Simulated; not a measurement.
Program: an electronic-structure code.

Input file:

```yaml
crystal:
  lattice:
    - [5.009476, 0.0, 0.0]
    - [0.0, 5.009476, 0.0]
    - [0.0, 0.0, 5.009476]
  atoms:
    - { symbol: Li, position: [0.00394804, -0.00430417, -0.00477248] }
    - { symbol: Si, position: [0.5038792, 0.49577344, 0.49533757] }
    - { symbol: B, position: [0.74901473, 0.75031278, 0.74988705] }
    - { symbol: Li, position: [0.49476063, 0.50488615, -0.00468532] }
    - { symbol: Si, position: [-0.00522487, 0.00487939, 0.49532279] }
    - { symbol: B, position: [0.24934512, 0.25052741, 0.74988688] }
    - { symbol: Li, position: [0.49468685, -0.00429002, 0.50449175] }
    - { symbol: Si, position: [-0.00521104, 0.49577173, 0.00443051] }
    - { symbol: B, position: [0.24934511, 0.75031283, 0.24968748] }
    - { symbol: Li, position: [0.00394996, 0.50497609, 0.50450813] }
    - { symbol: Si, position: [0.50387795, 0.00486268, 0.00442734] }
    - { symbol: B, position: [0.7493217, 0.250328, 0.24987273] }
    - { symbol: F, position: [0.24850491, 0.75085649, 0.74938226] }
basis:
  ecutwfc: 420.0
kpoints:
  mp_grid: { grid: [4, 4, 4] }
hamiltonian:
  xc: pbe
scf:
  occupations: { method: gaussian, width: 0.1 }
  lower_state_search: "off"
  max_iter: 92
neb:
  images: 1
  f_tol: 0.05
  max_iterations: 8
  order_check: false
  final_atoms:
    - { symbol: Li, position: [-0.00454954, -0.00452872, 0.00606692] }
    - { symbol: Si, position: [0.49533856, 0.49536074, 0.50606719] }
    - { symbol: B, position: [0.7499685, 0.74999041, 0.7524602] }
    - { symbol: Li, position: [0.50449561, 0.50451649, 0.0060859] }
    - { symbol: Si, position: [0.00459189, 0.00461406, 0.50606205] }
    - { symbol: B, position: [0.24996586, 0.24998711, 0.75149034] }
    - { symbol: Li, position: [0.50468389, -0.00473553, 0.49683595] }
    - { symbol: Si, position: [0.00453296, 0.4954245, -0.00311381] }
    - { symbol: B, position: [0.24992473, 0.74999016, 0.25142663] }
    - { symbol: Li, position: [-0.00475858, 0.50470697, 0.49683449] }
    - { symbol: Si, position: [0.49540339, 0.00455408, -0.00311314] }
    - { symbol: B, position: [0.74996865, 0.24994201, 0.25142663] }
    - { symbol: F, position: [-0.25014149, 0.7498688, 1.25401988] }
  spring: -5.0
```

Command:

```bash
$ dft run input.yaml --threads 2 --pin off --max-ram 5120MiB --backend cpu --events-out ev --progress --plain --runs-dir out
```

Q: What does the program answer?

A: The input was rejected before any iteration.

```
Error: invalid value for `neb.spring`: must be finite and > 0; got -5 eV/Å²
```

A run of the PBE path search behind this (13 atoms in its input) lasted 0.04 s of wall time on 2 threads of Arm Neoverse N1. The host was shared with other jobs. The program was a development build.
